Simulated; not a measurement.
**C₂H₈AlB: one molecule under many settings**

Aim: run C₂H₈AlB under a spread of inputs, and see what each costs and gives.

Method: the settings change from run to run; program: unnamed code, Gaussian basis.

1 further run of the same task is left out (it didn't finish).

### 1 The relaxed structure

An earlier PBE0-D4 in a triple-zeta def2 set relaxation fixed the geometry.

SMILES `C[BH][AlH][CH3]`, 12 atoms, charge 0, spin multiplicity 1.

Atoms are counted from 1 here; the program's logs count them from 0.

Bond lengths: C1–B2 1.560 Å, C1–H5 1.091 Å, C1–H6 1.094 Å, C1–H7 1.105 Å, B2–Al3 2.132 Å, B2–H8 1.208 Å, Al3–C4 1.963 Å, Al3–H9 1.602 Å, C4–H10 1.092 Å, C4–H11 1.096 Å, C4–H12 1.096 Å. Angles: B2–C1–H5 117.4°, B2–C1–H6 114.3°, B2–C1–H7 102.8°, H5–C1–H6 109.8°, H5–C1–H7 106.5°, H6–C1–H7 104.9°, C1–B2–Al3 127.0°, C1–B2–H8 114.8°, Al3–B2–H8 118.2°, B2–Al3–C4 123.7°, B2–Al3–H9 119.7°, C4–Al3–H9 116.6°, Al3–C4–H10 114.1°, Al3–C4–H11 110.1°, Al3–C4–H12 110.4°, H10–C4–H11 107.8°, H10–C4–H12 108.0°, H11–C4–H12 106.1°.

### 2 B97/def2-SVPD

This run has high accuracy.

Input file in.yaml:

```yaml
crystal:
  periodic: [false, false, false]
  atoms:
    - {symbol: C, position_ang: [-1.778897, 1.402587, -0.230561]}
    - {symbol: B, position_ang: [-0.654227, 0.889644, 0.720433]}
    - {symbol: Al, position_ang: [0.345584, -0.990507, 0.625760]}
    - {symbol: C, position_ang: [1.924988, -1.329860, -0.488800]}
    - {symbol: H, position_ang: [-2.309651, 0.659134, -0.827282]}
    - {symbol: H, position_ang: [-2.497545, 2.076013, 0.245541]}
    - {symbol: H, position_ang: [-1.223996, 2.038843, -0.944201]}
    - {symbol: H, position_ang: [-0.289966, 1.688613, 1.550054]}
    - {symbol: H, position_ang: [-0.181444, -2.214781, 1.513782]}
    - {symbol: H, position_ang: [2.268368, -0.459183, -1.051631]}
    - {symbol: H, position_ang: [1.714642, -2.131448, -1.206187]}
    - {symbol: H, position_ang: [2.758944, -1.684254, 0.127092]}
basis:
  gaussian: {orbitals: def2-SVPD}
hamiltonian: {xc: {name: B97}}
accuracy: high
output: {forces: true}
```

On the command line:

```
$ dft run in.yaml --threads 2 --pin off --events-out ev --progress --plain --max-ram 4352MiB
```

The program printed (excerpt; [...] marks lines left out):

```text
Functional definition: B97
  name "B97"
  cite "Becke, J. Chem. Phys. 107, 8554 (1997) doi:10.1063/1.475007"
[...]
      + integral(e_c_pw_opposite_spin*poly(b97_u_opposite, cos0, cos1, cos2))
3012 factors; integrals over basis functions are off by at most 3.5e-9 eV
[...]
mean field -9471.10568742 eV, -348.0567142667 hartree, gradient 9.5e-8 eV, S^2 0.000000; 0 other end points of the search recorded, 0 dependent functions left out
[...]
reference -9471.10569113 eV, -348.0567144031 hartree; 19, 19 occupied and 129, 129 virtual orbitals, 3012 factors
Total energy: -9471.10569113 eV, -348.0567144031 hartree
Atom 0 at    -1.778897     1.402587    -0.230561 Å, force     0.004071    -0.051661     0.051272 eV/Å
Atom 1 at    -0.654227     0.889644     0.720433 Å, force     0.105291    -0.163284     0.035081 eV/Å
Atom 2 at     0.345584    -0.990507     0.625760 Å, force    -0.117803    -0.025053     0.117792 eV/Å
Atom 3 at     1.924988    -1.329860    -0.488800 Å, force    -0.171239     0.046038     0.118266 eV/Å
Atom 4 at    -2.309651     0.659134    -0.827282 Å, force    -0.173213    -0.209433    -0.195517 eV/Å
Atom 5 at    -2.497545     2.076013     0.245541 Å, force    -0.216598     0.205791     0.128646 eV/Å
Atom 6 at    -1.223996     2.038843    -0.944201 Å, force     0.136129     0.168634    -0.185088 eV/Å
Atom 7 at    -0.289966     1.688613     1.550054 Å, force     0.076557     0.152817     0.163262 eV/Å
Atom 8 at    -0.181444    -2.214781     1.513782 Å, force    -0.010952    -0.031302     0.021867 eV/Å
Atom 9 at     2.268368    -0.459183    -1.051631 Å, force     0.134000     0.256786    -0.191421 eV/Å
Atom 10 at     1.714642    -2.131448    -1.206187 Å, force    -0.034985    -0.238777    -0.225513 eV/Å
Atom 11 at     2.758944    -1.684254     0.127092 Å, force     0.268741    -0.110556     0.161353 eV/Å
Dipole moment:    -0.015218     0.141379    -0.163298 e Å
```

It took 84 s on 2 threads of AMD EPYC, shared host; peak memory 0.93 GiB.

Largest force 0.347 eV/Å, dipole 1.04 D.

### 3 wB97/aug-pcseg-2

Options: unrestricted orbitals, atoms shaken by 0.08 Å.

Input file in.yaml:

```yaml
crystal:
  periodic: [false, false, false]
  atoms:
    - {symbol: C, position_ang: [-1.664424, 1.310985, -0.236003]}
    - {symbol: B, position_ang: [-0.543238, 0.998922, 0.721076]}
    - {symbol: Al, position_ang: [0.415849, -1.064980, 0.727956]}
    - {symbol: C, position_ang: [1.822791, -1.528213, -0.417263]}
    - {symbol: H, position_ang: [-2.388698, 0.723892, -0.811138]}
    - {symbol: H, position_ang: [-2.422560, 2.096252, 0.213176]}
    - {symbol: H, position_ang: [-1.261727, 1.912026, -0.879218]}
    - {symbol: H, position_ang: [-0.253749, 1.660961, 1.543597]}
    - {symbol: H, position_ang: [-0.269210, -2.186633, 1.644430]}
    - {symbol: H, position_ang: [2.206170, -0.381691, -1.080123]}
    - {symbol: H, position_ang: [1.728976, -1.987241, -1.337086]}
    - {symbol: H, position_ang: [2.761863, -1.789098, 0.188216]}
basis:
  gaussian: {orbitals: aug-pcseg-2}
magnetization: {spin_polarized: true, initial_magnetization: 0}
hamiltonian: {xc: {name: wB97}}
output: {forces: true}
```

Same command.

The program printed (excerpt; [...] marks lines left out):

```text
Functional definition: wB97
  name "wB97"
  cite "Chai & Head-Gordon, J. Chem. Phys. 128, 084106 (2008) doi:10.1063/1.2834918"
  cite "Becke, J. Chem. Phys. 107, 8554 (1997) doi:10.1063/1.475007"
[...]
  # The coefficients of nought are those of the uniform gas.
[...]
      + integral(e_c_pw_opposite_spin*poly(b97_u_opposite, 1, cos1, cos2, cos3, cos4))
1408 factors; their error is unknown
924 factors; integrals over basis functions are off by at most 2.6e-5 eV
[...]
mean field -9475.03972136 eV, -348.2012873475 hartree, gradient 6.2e-6 eV, S^2 0.000000; 0 other end points of the search recorded, 0 dependent functions left out
[...]
reference -9475.03969939 eV, -348.2012865401 hartree; 19, 19 occupied and 353, 353 virtual orbitals, 1408 factors
Total energy: -9475.03969939 eV, -348.2012865401 hartree
[...]
Atom 2 at     0.415849    -1.064980     0.727956 Å, force    -1.741960     1.260306     0.412607 eV/Å
Atom 3 at     1.822791    -1.528213    -0.417263 Å, force     3.706995     4.848068    -0.452206 eV/Å
Atom 4 at    -2.388698     0.723892    -0.811138 Å, force     0.881912    -0.941338     0.236752 eV/Å
Atom 5 at    -2.422560     2.096252     0.213176 Å, force     1.390347    -1.293292    -0.342997 eV/Å
Atom 6 at    -1.261727     1.912026    -0.879218 Å, force     2.897708     3.809912    -4.480033 eV/Å
Atom 7 at    -0.253749     1.660961     1.543597 Å, force     0.768935     2.443551     1.996461 eV/Å
Atom 8 at    -0.269210    -2.186633     1.644430 Å, force     0.161769     0.051086     0.016633 eV/Å
Atom 9 at     2.206170    -0.381691    -1.080123 Å, force    -1.076560    -3.020121     2.572650 eV/Å
Atom 10 at     1.728976    -1.987241    -1.337086 Å, force    -0.225247    -2.175514    -1.528986 eV/Å
Atom 11 at     2.761863    -1.789098     0.188216 Å, force    -1.164606    -0.037746    -1.243165 eV/Å
Dipole moment:     0.049319     0.183202    -0.171576 e Å
```

It took 2 min on 2 threads of AMD EPYC, shared host; peak memory 1.5 GiB.

Largest force 7.044 eV/Å, dipole 1.23 D, ⟨S²⟩ 0.000.

### 4 r2SCAN/def2-TZVP

Input file in.yaml:

```yaml
crystal:
  periodic: [false, false, false]
  atoms:
    - {symbol: C, position_ang: [-1.778897, 1.402587, -0.230561]}
    - {symbol: B, position_ang: [-0.654227, 0.889644, 0.720433]}
    - {symbol: Al, position_ang: [0.345584, -0.990507, 0.625760]}
    - {symbol: C, position_ang: [1.924988, -1.329860, -0.488800]}
    - {symbol: H, position_ang: [-2.309651, 0.659134, -0.827282]}
    - {symbol: H, position_ang: [-2.497545, 2.076013, 0.245541]}
    - {symbol: H, position_ang: [-1.223996, 2.038843, -0.944201]}
    - {symbol: H, position_ang: [-0.289966, 1.688613, 1.550054]}
    - {symbol: H, position_ang: [-0.181444, -2.214781, 1.513782]}
    - {symbol: H, position_ang: [2.268368, -0.459183, -1.051631]}
    - {symbol: H, position_ang: [1.714642, -2.131448, -1.206187]}
    - {symbol: H, position_ang: [2.758944, -1.684254, 0.127092]}
basis:
  gaussian: {orbitals: def2-TZVP}
hamiltonian: {xc: {name: r2SCAN}}
```

Launched as before.

The program printed:

```text
Functional definition: r2SCAN
  name "r2SCAN"
  cite "Furness, Kaplan, Ning, Perdew & Sun, J. Phys. Chem. Lett. 11, 8208 (2020) doi:10.1021/acs.jpclett.0c02405"
  cite "Furness, Kaplan, Ning, Perdew & Sun, J. Phys. Chem. Lett. 11, 9248 (2020) doi:10.1021/acs.jpclett.0c03077"
  parent r2scan
  parameter k0 = 0.174
  parameter k1 = 0.065
  parameter a1 = 4.9479
  exchange = r2scan_x(k0 = k0, k1 = k1, a1 = a1)
  correlation = r2scan_c
1140 factors; their error is unknown
mean field evaluation 1: about -9460.5828 eV, gradient 7.9e1 eV
mean field evaluation 2: about -9445.3889 eV, gradient 1.0e2 eV
mean field evaluation 4: about -9475.1876 eV, gradient 4.0e0 eV
mean field evaluation 8: about -9475.2557 eV, gradient 1.6e-1 eV
mean field evaluation 16: about -9475.2273 eV, gradient 2.0e-4 eV
mean field -9475.22729355 eV, -348.2081804981 hartree, gradient 1.2e-5 eV, S^2 0.000000; 0 other end points of the search recorded, 0 dependent functions left out
reference -9475.22730903 eV, -348.2081810672 hartree; 19, 19 occupied and 159, 159 virtual orbitals, 1140 factors
Total energy: -9475.22730903 eV, -348.2081810672 hartree
```

It took 12 s on 2 threads of AMD EPYC, shared host.

### 5 B3LYP/ANO-RCC-VTZP

This run has charge -1, multiplicity 2, atoms shaken by 0.08 Å, density fitting with cc-pVTZ-jkfit, the search for lower states set to full.

Input file in.yaml:

```yaml
crystal:
  periodic: [false, false, false]
  atoms:
    - {symbol: C, position_ang: [-1.773611, 1.464317, -0.398697]}
    - {symbol: B, position_ang: [-0.707152, 0.957387, 0.763705]}
    - {symbol: Al, position_ang: [0.411257, -0.864539, 0.516822]}
    - {symbol: C, position_ang: [1.814327, -1.365095, -0.560420]}
    - {symbol: H, position_ang: [-2.191210, 0.710835, -0.717133]}
    - {symbol: H, position_ang: [-2.560838, 2.031129, 0.269594]}
    - {symbol: H, position_ang: [-1.233459, 2.065010, -0.919589]}
    - {symbol: H, position_ang: [-0.292982, 1.677355, 1.465794]}
    - {symbol: H, position_ang: [-0.185202, -2.314407, 1.659562]}
    - {symbol: H, position_ang: [2.264477, -0.501387, -1.116392]}
    - {symbol: H, position_ang: [1.605344, -2.153033, -1.196818]}
    - {symbol: H, position_ang: [2.760785, -1.673195, 0.050495]}
basis:
  gaussian: {orbitals: ANO-RCC-VTZP, fitting: {mean_field: cc-pVTZ-jkfit}}
total_charge: -1
magnetization: {spin_polarized: true, initial_magnetization: 1}
hamiltonian: {xc: {name: B3LYP}}
scf: {lower_state_search: full}
output: {forces: true}
```

Same command.

The program printed (excerpt; [...] marks lines left out):

```text
Functional definition: B3LYP
  name "B3LYP"
  cite "Stephens, Devlin, Chabalowski & Frisch, J. Phys. Chem. 98, 11623 (1994) doi:10.1021/j100096a001"
  cite "Becke, Phys. Rev. A 38, 3098 (1988) doi:10.1103/PhysRevA.38.3098"
  cite "Lee, Yang & Parr, Phys. Rev. B 37, 785 (1988) doi:10.1103/PhysRevB.37.785"
  cite "Vosko, Wilk & Nusair, Can. J. Phys. 58, 1200 (1980) doi:10.1139/p80-159"
[...]
598 factors; integrals over basis functions are off by at most 1.2e0 eV
[...]
mean field -9490.16975107 eV, -348.7573056838 hartree, gradient 2.7e-5 eV, S^2 0.753396; 11 other end points of the search recorded, 0 dependent functions left out
[...]
reference -9490.17007231 eV, -348.7573174893 hartree; 20, 19 occupied and 216, 217 virtual orbitals, 598 factors
Total energy: -9490.17007231 eV, -348.7573174893 hartree
Relativity: scalar
[...]
Atom 2 at     0.411257    -0.864539     0.516822 Å, force    -3.049317     0.499532     2.962575 eV/Å
Atom 3 at     1.814327    -1.365095    -0.560420 Å, force     4.552781     1.206367     0.498541 eV/Å
Atom 4 at    -2.191210     0.710835    -0.717133 Å, force    -4.094539    -7.144122    -4.177255 eV/Å
Atom 5 at    -2.560838     2.031129     0.269594 Å, force     1.126729    -0.536857    -1.521625 eV/Å
Atom 6 at    -1.233459     2.065010    -0.919589 Å, force     2.617492     3.729461    -4.012783 eV/Å
Atom 7 at    -0.292982     1.677355     1.465794 Å, force     1.053569     2.373718     2.409335 eV/Å
Atom 8 at    -0.185202    -2.314407     1.659562 Å, force     0.744357     0.928795    -1.008292 eV/Å
Atom 9 at     2.264477    -0.501387    -1.116392 Å, force    -0.748394    -0.613954     0.053953 eV/Å
Atom 10 at     1.605344    -2.153033    -1.196818 Å, force    -0.277954    -1.760139    -1.609828 eV/Å
Atom 11 at     2.760785    -1.673195     0.050495 Å, force    -1.565210     0.095634    -0.622044 eV/Å
Dipole moment:     0.164911     0.013435    -0.576504 e Å
```

It took 2.6 min on 2 threads of AMD EPYC, shared host; peak memory 0.94 GiB.

Largest force 10.690 eV/Å, ⟨S²⟩ 0.753.

### 6 RPBE/def2-mTZVPP

This run has D3(BJ) dispersion.

Input file in.yaml:

```yaml
crystal:
  periodic: [false, false, false]
  atoms:
    - {symbol: C, position_ang: [-1.778897, 1.402587, -0.230561]}
    - {symbol: B, position_ang: [-0.654227, 0.889644, 0.720433]}
    - {symbol: Al, position_ang: [0.345584, -0.990507, 0.625760]}
    - {symbol: C, position_ang: [1.924988, -1.329860, -0.488800]}
    - {symbol: H, position_ang: [-2.309651, 0.659134, -0.827282]}
    - {symbol: H, position_ang: [-2.497545, 2.076013, 0.245541]}
    - {symbol: H, position_ang: [-1.223996, 2.038843, -0.944201]}
    - {symbol: H, position_ang: [-0.289966, 1.688613, 1.550054]}
    - {symbol: H, position_ang: [-0.181444, -2.214781, 1.513782]}
    - {symbol: H, position_ang: [2.268368, -0.459183, -1.051631]}
    - {symbol: H, position_ang: [1.714642, -2.131448, -1.206187]}
    - {symbol: H, position_ang: [2.758944, -1.684254, 0.127092]}
basis:
  gaussian: {orbitals: def2-mTZVPP}
hamiltonian: {xc: {name: RPBE}, dispersion: d3bj}
```

The command is unchanged.

The program printed:

```text
Functional definition: RPBE
  name "RPBE"
  cite "Hammer, Hansen & Nørskov, Phys. Rev. B 59, 7413 (1999) doi:10.1103/PhysRevB.59.7413"
  cite "Perdew, Burke & Ernzerhof, Phys. Rev. Lett. 77, 3865 (1996) doi:10.1103/PhysRevLett.77.3865"
  parameter kappa = 0.804
  parameter beta = 0.06672455060314922
  exchange = rpbe_x(kappa = kappa, mu = beta*pi^2/3)
  correlation = pbe_c(beta = beta)
1237 factors; their error is unknown
mean field evaluation 1: about -9462.6378 eV, gradient 7.9e1 eV
mean field evaluation 2: about -9436.6270 eV, gradient 1.1e2 eV
mean field evaluation 4: about -9477.3997 eV, gradient 4.7e0 eV
mean field evaluation 8: about -9477.5013 eV, gradient 1.1e-1 eV
mean field evaluation 16: about -9477.4716 eV, gradient 1.4e-4 eV
mean field -9477.47157033 eV, -348.2906561487 hartree, gradient 2.6e-5 eV, S^2 0.000000; 0 other end points of the search recorded, 0 dependent functions left out
reference -9477.47162184 eV, -348.2906580416 hartree; 19, 19 occupied and 100, 100 virtual orbitals, 1237 factors
Total energy: -9478.56265503 eV, -348.3307527718 hartree
```

Wall time 4.9 s (2 threads of AMD EPYC, shared host).

[end of part 1 of 2]
